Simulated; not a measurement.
# CH₅GeNSi: one molecule under many settings

Aim: run CH₅GeNSi under a spread of inputs, and see what each costs and gives.

Computed with an electronic-structure code, Gaussian basis. Level: the settings change from run to run.

## Step 1: The molecule

The geometry comes from an earlier relaxation with PBE0-D4 in a triple-zeta def2 set; it is a stationary point, not always the lowest conformer.

SMILES `[GeH3][C]1=N[SiH2]1`, 9 atoms, charge 0, spin multiplicity 1.

Atoms are counted from 1 here; the program's logs count them from 0.

Bond lengths: Ge1–C2 1.956 Å, Ge1–H5 1.535 Å, Ge1–H6 1.535 Å, Ge1–H7 1.534 Å, C2–N3 1.275 Å, C2–Si4 1.798 Å, N3–Si4 1.797 Å, Si4–H8 1.475 Å, Si4–H9 1.475 Å. Angles: C2–Ge1–H5 107.5°, C2–Ge1–H6 107.5°, C2–Ge1–H7 109.9°, H5–Ge1–H6 109.6°, H5–Ge1–H7 111.1°, H6–Ge1–H7 111.1°, Ge1–C2–N3 131.8°, Ge1–C2–Si4 159.0°, N3–C2–Si4 69.2°, C2–N3–Si4 69.3°, C2–Si4–N3 41.5°, C2–Si4–H8 121.7°, C2–Si4–H9 121.7°, N3–Si4–H8 117.1°, N3–Si4–H9 117.1°, H8–Si4–H9 115.5°.

## Step 2: B2GP-PLYP/6-31G

Set apart from the defaults: charge +1, multiplicity 2, atoms shaken by 0.15 Å, a grid of angular degree 11.

The input, in.yaml:

```yaml
crystal:
  periodic: [false, false, false]
  atoms:
    - {symbol: Ge, position_ang: [0.114326, 1.209168, -1.374358]}
    - {symbol: C, position_ang: [0.102375, -0.536556, 0.046288]}
    - {symbol: N, position_ang: [-1.185932, -0.879169, 0.042231]}
    - {symbol: Si, position_ang: [-0.046493, -1.264859, 1.273743]}
    - {symbol: H, position_ang: [1.289532, 0.903026, -1.999740]}
    - {symbol: H, position_ang: [0.299987, 2.409327, -0.356957]}
    - {symbol: H, position_ang: [-1.263893, 1.398205, -1.983957]}
    - {symbol: H, position_ang: [-0.442885, -1.294556, 2.767730]}
    - {symbol: H, position_ang: [0.422308, -2.492377, 0.970758]}
basis:
  gaussian: {orbitals: 6-31G, final_grid: {core_spheres: 5, valence_spheres: 4, degree: 11}}
total_charge: 1
magnetization: {spin_polarized: true, initial_magnetization: 1}
hamiltonian: {xc: {name: B2GP-PLYP}}
```

Command:

```bash
$ dft run in.yaml --threads 4 --pin off --events-out ev --progress --plain --max-ram 10444MiB
```

Standard output:

```text
Functional definition: B2GP-PLYP
  name "B2GP-PLYP"
  cite "Karton, Tarnopolsky, Lamère, Schatz & Martin, J. Phys. Chem. A 112, 12868 (2008) doi:10.1021/jp801805p"
  cite "Becke, Phys. Rev. A 38, 3098 (1988) doi:10.1103/PhysRevA.38.3098"
  cite "Lee, Yang & Parr, Phys. Rev. B 37, 785 (1988) doi:10.1103/PhysRevB.37.785"
  parameter a = 0.65
  parameter c = 0.36
  exchange = (1 - a)*b88_x + a*exact_x
  correlation = (1 - c)*lyp_c + c*(mp2_os + mp2_ss)
809 factors; integrals over basis functions are off by at most 6.2e-4 eV
mean field evaluation 1: about -66940.1724 eV, gradient 3.0e1 eV
mean field evaluation 2: about -66940.1885 eV, gradient 3.0e1 eV
mean field evaluation 4: about -66945.2504 eV, gradient 7.9e0 eV
mean field evaluation 8: about -66945.6786 eV, gradient 3.7e-1 eV
mean field evaluation 16: about -66945.7119 eV, gradient 5.7e-2 eV
mean field evaluation 32: about -66945.7124 eV, gradient 9.8e-6 eV
mean field -66945.71236235 eV, -2460.2095518829 hartree, gradient 9.8e-6 eV, S^2 0.866352; 2 other end points of the search recorded, 0 dependent functions left out
16 core orbitals not correlated: weight in the atoms' cores, before any rotation towards them, 1.000 or more for the frozen orbitals, at most 0.000 for the correlated occupied ones
reference -66945.71245683 eV, -2460.2095553548 hartree; 16, 15 occupied and 38, 39 virtual orbitals, 809 factors
second order -14.85666471 eV of doubles, -0.00000000 eV of singles
Total energy: -66951.06085613 eV, -2460.4061054037 hartree
```

It took 2.6 s on 4 threads, shared host.

⟨S²⟩ 0.866. The spin excess of 0.12 shows a contaminated determinant.

## Step 3: B3LYP5/def2-mTZVPP

This run has density fitting with cc-pVTZ-jkfit.

The input, in.yaml:

```yaml
crystal:
  periodic: [false, false, false]
  atoms:
    - {symbol: Ge, position_ang: [0.242658, 1.272199, -1.162884]}
    - {symbol: C, position_ang: [-0.228281, -0.193285, 0.043788]}
    - {symbol: N, position_ang: [-1.275834, -0.913768, 0.136142]}
    - {symbol: Si, position_ang: [-0.061917, -1.393817, 1.371465]}
    - {symbol: H, position_ang: [1.521248, 0.864784, -1.907252]}
    - {symbol: H, position_ang: [0.523008, 2.509364, -0.299322]}
    - {symbol: H, position_ang: [-0.909318, 1.531209, -2.142854]}
    - {symbol: H, position_ang: [-0.353944, -1.042566, 2.774107]}
    - {symbol: H, position_ang: [0.630881, -2.680421, 1.169611]}
basis:
  gaussian: {orbitals: def2-mTZVPP, fitting: {mean_field: cc-pVTZ-jkfit}}
hamiltonian: {xc: {name: B3LYP5}}
output: {forces: true}
```

Launched as before.

Standard output, cut to the lines that bear on the results:

```text
Functional definition: B3LYP5
  name "B3LYP5"
  cite "Stephens, Devlin, Chabalowski & Frisch, J. Phys. Chem. 98, 11623 (1994) doi:10.1021/j100096a001"
  cite "Becke, Phys. Rev. A 38, 3098 (1988) doi:10.1103/PhysRevA.38.3098"
  cite "Lee, Yang & Parr, Phys. Rev. B 37, 785 (1988) doi:10.1103/PhysRevB.37.785"
  cite "Vosko, Wilk & Nusair, Can. J. Phys. 58, 1200 (1980) doi:10.1139/p80-159"
[...]
636 factors; integrals over basis functions are off by at most 2.9e-1 eV
[...]
mean field -66998.38516948 eV, -2462.1452418417 hartree, gradient 5.2e-5 eV, S^2 0.000000; 0 other end points of the search recorded, 0 dependent functions left out
[...]
reference -66998.38544221 eV, -2462.1452518643 hartree; 32, 32 occupied and 99, 99 virtual orbitals, 636 factors
Total energy: -66998.38544221 eV, -2462.1452518643 hartree
Atom 0 at     0.242658     1.272199    -1.162884 Å, force     0.067953     0.215358    -0.178036 eV/Å
Atom 1 at    -0.228281    -0.193285     0.043788 Å, force    -0.035957    -0.017378    -0.004353 eV/Å
Atom 2 at    -1.275834    -0.913768     0.136142 Å, force    -0.253340     0.020891    -0.177021 eV/Å
Atom 3 at    -0.061917    -1.393817     1.371465 Å, force     0.240604    -0.285231     0.438844 eV/Å
Atom 4 at     1.521248     0.864784    -1.907252 Å, force     0.000358     0.012694    -0.008519 eV/Å
Atom 5 at     0.523008     2.509364    -0.299322 Å, force     0.002727     0.009059    -0.011993 eV/Å
Atom 6 at    -0.909318     1.531209    -2.142854 Å, force     0.008932     0.008639    -0.003141 eV/Å
Atom 7 at    -0.353944    -1.042566     2.774107 Å, force     0.015151    -0.033410    -0.078269 eV/Å
Atom 8 at     0.630881    -2.680421     1.169611 Å, force    -0.046429     0.069376     0.022486 eV/Å
Dipole moment:     0.339552     0.124550     0.081328 e Å
```

It took 1.7 s on 4 threads, shared host.

Largest force 0.576 eV/Å, dipole 1.78 D.

## Step 4: B2PLYP/6-31G*

Set apart from the defaults: charge +1, multiplicity 2, atoms shaken by 0.15 Å, the search for lower states set to full.

The input, in.yaml:

```yaml
crystal:
  periodic: [false, false, false]
  atoms:
    - {symbol: Ge, position_ang: [0.120085, 1.393722, -1.174728]}
    - {symbol: C, position_ang: [0.001131, -0.435409, -0.027160]}
    - {symbol: N, position_ang: [-1.389265, -0.860889, -0.121898]}
    - {symbol: Si, position_ang: [-0.310100, -1.455389, 1.467771]}
    - {symbol: H, position_ang: [1.926883, 1.014658, -2.061625]}
    - {symbol: H, position_ang: [0.276347, 2.771159, -0.459577]}
    - {symbol: H, position_ang: [-1.014090, 1.357690, -2.217275]}
    - {symbol: H, position_ang: [-0.075043, -0.960982, 2.741098]}
    - {symbol: H, position_ang: [0.363087, -2.647430, 1.011746]}
basis:
  gaussian: {orbitals: "6-31G*"}
total_charge: 1
magnetization: {spin_polarized: true, initial_magnetization: 1}
hamiltonian: {xc: {name: B2PLYP}}
scf: {lower_state_search: full}
```

The command is unchanged.

Standard output, cut to the lines that bear on the results:

```text
Functional definition: B2PLYP
  name "B2PLYP"
  cite "Grimme, J. Chem. Phys. 124, 034108 (2006) doi:10.1063/1.2148954"
  cite "Becke, Phys. Rev. A 38, 3098 (1988) doi:10.1103/PhysRevA.38.3098"
  cite "Lee, Yang & Parr, Phys. Rev. B 37, 785 (1988) doi:10.1103/PhysRevB.37.785"
[...]
916 factors; integrals over basis functions are off by at most 6.8e-4 eV
[...]
mean field -66960.24636217 eV, -2460.7436665245 hartree, gradient 5.9e-6 eV, S^2 0.873510; 9 other end points of the search recorded, 0 dependent functions left out
16 core orbitals not correlated: weight in the atoms' cores, before any rotation towards them, 1.000 or more for the frozen orbitals, at most 0.000 for the correlated occupied ones
reference -66960.24654128 eV, -2460.7436731068 hartree; 16, 15 occupied and 62, 63 virtual orbitals, 916 factors
second order -21.28866712 eV of doubles, -0.00000000 eV of singles
Total energy: -66965.99448140 eV, -2460.9549060102 hartree
```

It took 16 s on 4 threads, shared host; peak memory 0.43 GiB.

⟨S²⟩ 0.874. The spin excess of 0.12 shows a contaminated determinant.

## Step 5: BHLYP/6-31G

Options: D4 dispersion.

The input, in.yaml:

```yaml
crystal:
  periodic: [false, false, false]
  atoms:
    - {symbol: Ge, position_ang: [0.242658, 1.272199, -1.162884]}
    - {symbol: C, position_ang: [-0.228281, -0.193285, 0.043788]}
    - {symbol: N, position_ang: [-1.275834, -0.913768, 0.136142]}
    - {symbol: Si, position_ang: [-0.061917, -1.393817, 1.371465]}
    - {symbol: H, position_ang: [1.521248, 0.864784, -1.907252]}
    - {symbol: H, position_ang: [0.523008, 2.509364, -0.299322]}
    - {symbol: H, position_ang: [-0.909318, 1.531209, -2.142854]}
    - {symbol: H, position_ang: [-0.353944, -1.042566, 2.774107]}
    - {symbol: H, position_ang: [0.630881, -2.680421, 1.169611]}
basis:
  gaussian: {orbitals: 6-31G}
hamiltonian: {xc: {name: BHLYP}, dispersion: d4}
output: {forces: true}
```

Launched as before.

Standard output, cut to the lines that bear on the results:

```text
Functional definition: BHLYP
  name "BHLYP"
  cite "Becke, J. Chem. Phys. 98, 1372 (1993) doi:10.1063/1.464304"
  cite "Becke, Phys. Rev. A 38, 3098 (1988) doi:10.1103/PhysRevA.38.3098"
  cite "Lee, Yang & Parr, Phys. Rev. B 37, 785 (1988) doi:10.1103/PhysRevB.37.785"
[...]
809 factors; integrals over basis functions are off by at most 4.3e-4 eV
[...]
mean field -66987.18698885 eV, -2461.7337162941 hartree, gradient 3.4e-5 eV, S^2 0.000000; 0 other end points of the search recorded, 0 dependent functions left out
[...]
reference -66987.18717348 eV, -2461.7337230793 hartree; 32, 32 occupied and 38, 38 virtual orbitals, 809 factors
Total energy: -66987.45148757 eV, -2461.7434364430 hartree
Atom 0 at     0.242658     1.272199    -1.162884 Å, force     0.023345    -0.165905     0.184240 eV/Å
Atom 1 at    -0.228281    -0.193285     0.043788 Å, force     0.183316     1.298903    -1.213809 eV/Å
Atom 2 at    -1.275834    -0.913768     0.136142 Å, force    -1.654773     0.276105    -1.297756 eV/Å
Atom 3 at    -0.061917    -1.393817     1.371465 Å, force     1.461303    -1.326231     2.250929 eV/Å
Atom 4 at     1.521248     0.864784    -1.907252 Å, force    -0.074000     0.025253     0.032060 eV/Å
Atom 5 at     0.523008     2.509364    -0.299322 Å, force    -0.020783    -0.062129    -0.053401 eV/Å
Atom 6 at    -0.909318     1.531209    -2.142854 Å, force     0.069246    -0.041651     0.085609 eV/Å
Atom 7 at    -0.353944    -1.042566     2.774107 Å, force    -0.017081     0.036314     0.043726 eV/Å
Atom 8 at     0.630881    -2.680421     1.169611 Å, force     0.029426    -0.040660    -0.031599 eV/Å
Dipole moment:     0.410182     0.125397     0.123770 e Å
```

It took 1.8 s on 4 threads, shared host.

Largest force 2.993 eV/Å, dipole 2.14 D.

## Step 6: RPBE/pcseg-2

Edit in.yaml of step 5 so:

```diff
@@ -13,4 +13,3 @@
 basis:
-  gaussian: {orbitals: 6-31G}
-hamiltonian: {xc: {name: BHLYP}, dispersion: d4}
-output: {forces: true}
+  gaussian: {orbitals: pcseg-2}
+hamiltonian: {xc: {name: RPBE}}
```

Same command.

Standard output:

```text
Functional definition: RPBE
  name "RPBE"
  cite "Hammer, Hansen & Nørskov, Phys. Rev. B 59, 7413 (1999) doi:10.1103/PhysRevB.59.7413"
  cite "Perdew, Burke & Ernzerhof, Phys. Rev. Lett. 77, 3865 (1996) doi:10.1103/PhysRevLett.77.3865"
  parameter kappa = 0.804
  parameter beta = 0.06672455060314922
  exchange = rpbe_x(kappa = kappa, mu = beta*pi^2/3)
  correlation = pbe_c(beta = beta)
1202 factors; their error is unknown
mean field evaluation 1: about -66991.4771 eV, gradient 6.7e1 eV
mean field evaluation 2: about -66922.6583 eV, gradient 1.6e2 eV
mean field evaluation 4: about -66999.3217 eV, gradient 3.4e1 eV
mean field evaluation 8: about -67001.7652 eV, gradient 7.0e-2 eV
mean field evaluation 16: about -67001.7081 eV, gradient 3.7e-5 eV
mean field -67001.70806538 eV, -2462.2673560137 hartree, gradient 3.7e-5 eV, S^2 0.000000; 0 other end points of the search recorded, 0 dependent functions left out
reference -67001.70812846 eV, -2462.2673583319 hartree; 32, 32 occupied and 175, 175 virtual orbitals, 1202 factors
Total energy: -67001.70812846 eV, -2462.2673583319 hartree
```

Wall time 2.3 s (4 threads, shared host); peak memory 0.28 GiB.

(Part 1 of 2 ends here.)
